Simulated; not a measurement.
# CH4F2GeO: a spread of methods and bases

How do the results and run time of CH4F2GeO respond when the settings are drawn wide?

Method: the settings change from run to run; program: unnamed code, Gaussian basis.

### 1 The relaxed structure

An earlier PBE0-D4 in a triple-zeta def2 set relaxation fixed the geometry.

SMILES `C[O][GeH]([F])[F]`, 9 atoms, charge 0, spin multiplicity 1.

Atoms are counted from 1 here; the program's logs count them from 0.

Bond lengths: C1–O2 1.421 Å, C1–H6 1.091 Å, C1–H7 1.094 Å, C1–H8 1.094 Å, O2–Ge3 1.737 Å, Ge3–F4 1.722 Å, Ge3–F5 1.722 Å, Ge3–H9 1.517 Å. Angles: O2–C1–H6 107.2°, O2–C1–H7 111.4°, O2–C1–H8 111.4°, H6–C1–H7 108.8°, H6–C1–H8 108.8°, H7–C1–H8 109.1°, C1–O2–Ge3 120.9°, O2–Ge3–F4 109.2°, O2–Ge3–F5 109.2°, O2–Ge3–H9 111.7°, F4–Ge3–F5 103.4°, F4–Ge3–H9 111.5°, F5–Ge3–H9 111.5°.

### 2 B97M-V/6-31G*

Options: unrestricted orbitals, atoms shaken by 0.15 Å, the search for lower states set to light.

in.yaml

```yaml
crystal:
  periodic: [false, false, false]
  atoms:
    - {symbol: C, position_ang: [0.250058, -1.265266, -0.139096]}
    - {symbol: O, position_ang: [-0.120781, -0.471324, 0.996325]}
    - {symbol: Ge, position_ang: [-0.001379, 1.163521, 0.368649]}
    - {symbol: F, position_ang: [-1.344729, 1.734775, -0.611461]}
    - {symbol: F, position_ang: [1.433666, 1.897937, -0.619104]}
    - {symbol: H, position_ang: [0.070642, -2.271540, 0.378008]}
    - {symbol: H, position_ang: [1.068825, -1.493205, -0.748813]}
    - {symbol: H, position_ang: [-0.841097, -1.405773, -1.064710]}
    - {symbol: H, position_ang: [-0.457060, 2.143467, 1.589235]}
basis:
  gaussian: {orbitals: "6-31G*"}
magnetization: {spin_polarized: true, initial_magnetization: 0}
hamiltonian: {xc: {name: B97M-V}}
scf: {lower_state_search: light}
output: {forces: true}
```

The run is started by

```bash
dft run in.yaml --threads 4 --pin off --events-out ev --progress --plain --max-ram 10444MiB
```

Output (excerpt; [...] marks lines left out):

```text
Functional definition: B97M-V
  name "B97M-V"
  cite "Mardirossian & Head-Gordon, J. Chem. Phys. 142, 074111 (2015) doi:10.1063/1.4907719"
  cite "Becke, J. Chem. Phys. 107, 8554 (1997) doi:10.1063/1.475007"
  cite "Vydrov & Van Voorhis, J. Chem. Phys. 133, 244103 (2010) doi:10.1063/1.3521275"
  # Of w^i u^j: cxij and so on, Table III.
[...]
  gx(w, u) = cx00 + cx01*u + cx02*u^2 + (cx10 + cx11*u)*w
  gss(w, u) = css00 + css02*u^2 + css10*w + (css32*w^3 + css42*w^4)*u^2
  gos(w, u) = cos00 + cos01*u + cos03*u^3 + cos10*w + cos32*w^3*u^2
[...]
      + integral(e_c_pw_mod_opposite_spin*gos(b97_w_opposite, b97_u_opposite)) + vv10(b, c)
1097 factors; their error is unknown
[...]
mean field -65079.21641604 eV, -2391.6170910124 hartree, gradient 1.6e-5 eV, S^2 0.000000; 0 other end points of the search recorded, 0 dependent functions left out
[...]
reference -65079.21647586 eV, -2391.6170932106 hartree; 34, 34 occupied and 69, 69 virtual orbitals, 1097 factors
Total energy: -65079.21647586 eV, -2391.6170932106 hartree
Atom 0 at     0.250058    -1.265266    -0.139096 Å, force    -7.338589    -5.781241     0.157885 eV/Å
Atom 1 at    -0.120781    -0.471324     0.996325 Å, force     2.089825     1.078417    -2.196928 eV/Å
Atom 2 at    -0.001379     1.163521     0.368649 Å, force    -0.230903     5.208194    -0.032976 eV/Å
Atom 3 at    -1.344729     1.734775    -0.611461 Å, force     0.763599    -1.111647    -0.144696 eV/Å
Atom 4 at     1.433666     1.897937    -0.619104 Å, force    -2.271308    -1.966779     1.807180 eV/Å
Atom 5 at     0.070642    -2.271540     0.378008 Å, force     0.443896     0.779260    -1.233367 eV/Å
Atom 6 at     1.068825    -1.493205    -0.748813 Å, force     2.388861     1.630497    -0.333299 eV/Å
Atom 7 at    -0.841097    -1.405773    -1.064710 Å, force     3.080147     0.968639     2.550709 eV/Å
Atom 8 at    -0.457060     2.143467     1.589235 Å, force     1.074472    -0.805340    -0.574507 eV/Å
Dipole moment:     0.181126    -0.530173     0.163920 e Å
```

Run time: 14 s. Hardware: 4 threads of Arm Neoverse N1, shared host; peak memory 0.43 GiB.

Largest force 9.344 eV/Å, dipole 2.80 D, ⟨S²⟩ 0.000.

### 3 RPBE/cc-pVTZ-DK

Set apart from the defaults: a grid of angular degree 11, finite nuclei, D3(BJ) dispersion.

in.yaml

```yaml
crystal:
  periodic: [false, false, false]
  atoms:
    - {symbol: C, position_ang: [0.048150, -1.394725, -0.171455]}
    - {symbol: O, position_ang: [-0.126431, -0.372558, 0.799590]}
    - {symbol: Ge, position_ang: [-0.059639, 1.304841, 0.352431]}
    - {symbol: F, position_ang: [-1.222767, 1.610057, -0.880263]}
    - {symbol: F, position_ang: [1.442455, 1.624550, -0.426775]}
    - {symbol: H, position_ang: [-0.036644, -2.349901, 0.347878]}
    - {symbol: H, position_ang: [1.033854, -1.335429, -0.641792]}
    - {symbol: H, position_ang: [-0.721919, -1.345427, -0.946678]}
    - {symbol: H, position_ang: [-0.268658, 2.212391, 1.549965]}
basis:
  gaussian: {orbitals: cc-pVTZ-DK, final_grid: {core_spheres: 5, valence_spheres: 4, degree: 11}, nuclear_model: gaussian}
hamiltonian: {xc: {name: RPBE}, dispersion: d3bj}
output: {forces: true}
```

Launched as before.

Output (excerpt; [...] marks lines left out):

```text
Functional definition: RPBE
  name "RPBE"
  cite "Hammer, Hansen & Nørskov, Phys. Rev. B 59, 7413 (1999) doi:10.1103/PhysRevB.59.7413"
  cite "Perdew, Burke & Ernzerhof, Phys. Rev. Lett. 77, 3865 (1996) doi:10.1103/PhysRevLett.77.3865"
[...]
1237 factors; their error is unknown
[...]
mean field -65704.06755905 eV, -2414.5799469785 hartree, gradient 2.1e-5 eV, S^2 0.000000; 0 other end points of the search recorded, 0 dependent functions left out
[...]
reference -65704.06759684 eV, -2414.5799483673 hartree; 34, 34 occupied and 185, 185 virtual orbitals, 1237 factors
Total energy: -65704.90111890 eV, -2414.6105797381 hartree
Relativity: scalar
Atom 0 at     0.048150    -1.394725    -0.171455 Å, force     0.138571    -0.487946    -0.808297 eV/Å
Atom 1 at    -0.126431    -0.372558     0.799590 Å, force    -0.184702    -0.219480     1.068324 eV/Å
Atom 2 at    -0.059639     1.304841     0.352431 Å, force    -0.073324     0.438889     0.442537 eV/Å
Atom 3 at    -1.222767     1.610057    -0.880263 Å, force    -0.742172     0.099740    -0.614168 eV/Å
Atom 4 at     1.442455     1.624550    -0.426775 Å, force     0.899933     0.108572    -0.330543 eV/Å
Atom 5 at    -0.036644    -2.349901     0.347878 Å, force    -0.038128    -0.189892     0.238456 eV/Å
Atom 6 at     1.033854    -1.335429    -0.641792 Å, force     0.128120     0.120435    -0.047192 eV/Å
Atom 7 at    -0.721919    -1.345427    -0.946678 Å, force    -0.105290     0.117347    -0.083532 eV/Å
Atom 8 at    -0.268658     2.212391     1.549965 Å, force    -0.023009     0.012335     0.134415 eV/Å
Dipole moment:    -0.038087    -0.171659     0.233658 e Å
```

Wall time 3.3 s (4 threads of Arm Neoverse N1, shared host); peak memory 0.5 GiB.

Largest force 1.106 eV/Å, dipole 1.40 D.

### 4 r2SCAN0/STO-3G

Options: charge +1, multiplicity 2, relativity set to none, high accuracy, the search for lower states set to off.

Changes to in.yaml since step 3:

```diff
@@ -13,4 +13,8 @@
 basis:
-  gaussian: {orbitals: cc-pVTZ-DK, final_grid: {core_spheres: 5, valence_spheres: 4, degree: 11}, nuclear_model: gaussian}
-hamiltonian: {xc: {name: RPBE}, dispersion: d3bj}
+  gaussian: {orbitals: STO-3G}
+total_charge: 1
+magnetization: {spin_polarized: true, initial_magnetization: 1}
+hamiltonian: {xc: {name: r2SCAN0}, pseudopotentials: {relativity: none}}
+accuracy: high
+scf: {lower_state_search: off}
 output: {forces: true}
```

Launched as before.

Output (excerpt; [...] marks lines left out):

```text
Functional definition: r2SCAN0
  name "r2SCAN0"
  cite "Bursch, Neugebauer, Ehlert & Grimme, J. Chem. Phys. 156, 134105 (2022) doi:10.1063/5.0086040"
  cite "Furness, Kaplan, Ning, Perdew & Sun, J. Phys. Chem. Lett. 11, 8208 (2020) doi:10.1021/acs.jpclett.0c02405"
  cite "Furness, Kaplan, Ning, Perdew & Sun, J. Phys. Chem. Lett. 11, 9248 (2020) doi:10.1021/acs.jpclett.0c03077"
  parent r2scan
[...]
791 factors; integrals over basis functions are off by at most 3.5e-9 eV
[...]
mean field -64322.55458930 eV, -2363.8102817633 hartree, gradient 6.2e-8 eV, S^2 0.756579; 0 other end points of the search recorded, 0 dependent functions left out
[...]
reference -64322.55458999 eV, -2363.8102817888 hartree; 34, 33 occupied and 8, 9 virtual orbitals, 791 factors
Total energy: -64322.55458999 eV, -2363.8102817888 hartree
Atom 0 at     0.048150    -1.394725    -0.171455 Å, force     0.040208    -1.814298    -0.186641 eV/Å
Atom 1 at    -0.126431    -0.372558     0.799590 Å, force    -0.156664    -0.385675     0.916313 eV/Å
Atom 2 at    -0.059639     1.304841     0.352431 Å, force     0.109022     4.840676    -0.786852 eV/Å
Atom 3 at    -1.222767     1.610057    -0.880263 Å, force     0.891172    -0.764556     0.907657 eV/Å
Atom 4 at     1.442455     1.624550    -0.426775 Å, force    -1.134859    -0.776110     0.563642 eV/Å
Atom 5 at    -0.036644    -2.349901     0.347878 Å, force    -0.032231    -0.534744     0.207648 eV/Å
Atom 6 at     1.033854    -1.335429    -0.641792 Å, force     0.622228     0.357925    -0.297074 eV/Å
Atom 7 at    -0.721919    -1.345427    -0.946678 Å, force    -0.487895     0.350986    -0.489810 eV/Å
Atom 8 at    -0.268658     2.212391     1.549965 Å, force     0.149019    -1.274204    -0.834883 eV/Å
Dipole moment:    -0.022061    -0.797899     0.160830 e Å
Checks for a lower state left out: stability, starts, cluster_reference, orbital_swaps, neighbouring_geometries, increment
```

It took 14 s on 4 threads of Arm Neoverse N1, shared host; peak memory 0.43 GiB.

Largest force 4.905 eV/Å, ⟨S²⟩ 0.757.

### 5 r2SCANh/pcseg-2

Set apart from the defaults: D3(BJ) dispersion.

Changes to in.yaml since step 4:

```diff
@@ -13,8 +13,4 @@
 basis:
-  gaussian: {orbitals: STO-3G}
-total_charge: 1
-magnetization: {spin_polarized: true, initial_magnetization: 1}
-hamiltonian: {xc: {name: r2SCAN0}, pseudopotentials: {relativity: none}}
-accuracy: high
-scf: {lower_state_search: off}
+  gaussian: {orbitals: pcseg-2}
+hamiltonian: {xc: {name: r2SCANh}, dispersion: d3bj}
 output: {forces: true}
```

Same command.

Output (excerpt; [...] marks lines left out):

```text
Warning: the engine holds no damping parameters fitted to this dispersion correction and functional, so the run takes those fitted to r2scanh beside the three-body term, which d3bj leaves out (hamiltonian.dispersion, under Limitations)
Functional definition: r2SCANh
  name "r2SCANh"
  cite "Bursch, Neugebauer, Ehlert & Grimme, J. Chem. Phys. 156, 134105 (2022) doi:10.1063/5.0086040"
  cite "Furness, Kaplan, Ning, Perdew & Sun, J. Phys. Chem. Lett. 11, 8208 (2020) doi:10.1021/acs.jpclett.0c02405"
  cite "Furness, Kaplan, Ning, Perdew & Sun, J. Phys. Chem. Lett. 11, 9248 (2020) doi:10.1021/acs.jpclett.0c03077"
  parent r2scan
[...]
1204 factors; their error is unknown
[...]
mean field -65103.52289587 eV, -2392.5103376703 hartree, gradient 1.9e-5 eV, S^2 0.000000; 0 other end points of the search recorded, 0 dependent functions left out
[...]
reference -65103.52290889 eV, -2392.5103381491 hartree; 34, 34 occupied and 185, 185 virtual orbitals, 1204 factors
Total energy: -65103.56485911 eV, -2392.5118797912 hartree
Atom 0 at     0.048150    -1.394725    -0.171455 Å, force     0.029819    -0.186041    -0.178214 eV/Å
Atom 1 at    -0.126431    -0.372558     0.799590 Å, force    -0.011500     0.216553     0.066443 eV/Å
Atom 2 at    -0.059639     1.304841     0.352431 Å, force     0.008916     0.030992    -0.052087 eV/Å
Atom 3 at    -1.222767     1.610057    -0.880263 Å, force     0.143714    -0.049410     0.124491 eV/Å
Atom 4 at     1.442455     1.624550    -0.426775 Å, force    -0.176689    -0.050973     0.070776 eV/Å
Atom 5 at    -0.036644    -2.349901     0.347878 Å, force     0.008613     0.108235    -0.052409 eV/Å
Atom 6 at     1.033854    -1.335429    -0.641792 Å, force    -0.089194     0.004125     0.049647 eV/Å
Atom 7 at    -0.721919    -1.345427    -0.946678 Å, force     0.067900     0.003964     0.076534 eV/Å
Atom 8 at    -0.268658     2.212391     1.549965 Å, force     0.018421    -0.077444    -0.105181 eV/Å
Dipole moment:    -0.041888    -0.177409     0.257043 e Å
```

Run time: 9 s. Hardware: 4 threads of Arm Neoverse N1, shared host; peak memory 0.61 GiB.

Largest force 0.259 eV/Å, dipole 1.51 D.

### 6 PBE0-DH/6-31G*

Changes to in.yaml since step 5:

```diff
@@ -13,4 +13,3 @@
 basis:
-  gaussian: {orbitals: pcseg-2}
-hamiltonian: {xc: {name: r2SCANh}, dispersion: d3bj}
-output: {forces: true}
+  gaussian: {orbitals: "6-31G*"}
+hamiltonian: {xc: {name: PBE0-DH}}
```

The command is unchanged.

Output (excerpt; [...] marks lines left out):

```text
Functional definition: PBE0-DH
  name "PBE0-DH"
  cite "Brémond & Adamo, J. Chem. Phys. 135, 024106 (2011) doi:10.1063/1.3604569"
  cite "Perdew, Burke & Ernzerhof, Phys. Rev. Lett. 77, 3865 (1996) doi:10.1103/PhysRevLett.77.3865"
[...]
959 factors; integrals over basis functions are off by at most 5.7e-4 eV
[...]
mean field -65072.28501639 eV, -2391.3623667732 hartree, gradient 6.3e-6 eV, S^2 0.000000; 0 other end points of the search recorded, 0 dependent functions left out
13 core orbitals not correlated: weight in the atoms' cores, before any rotation towards them, 1.000 or more for the frozen orbitals, at most 0.000 for the correlated occupied ones
reference -65072.28503618 eV, -2391.3623675008 hartree; 21, 21 occupied and 69, 69 virtual orbitals, 959 factors
second order -30.40343913 eV of doubles, -0.00000000 eV of singles
Total energy: -65076.08546608 eV, -2391.5020307233 hartree
```

It took 3 s on 4 threads of Arm Neoverse N1, shared host; peak memory 0.43 GiB.

(Continued in part 2 of 2.)
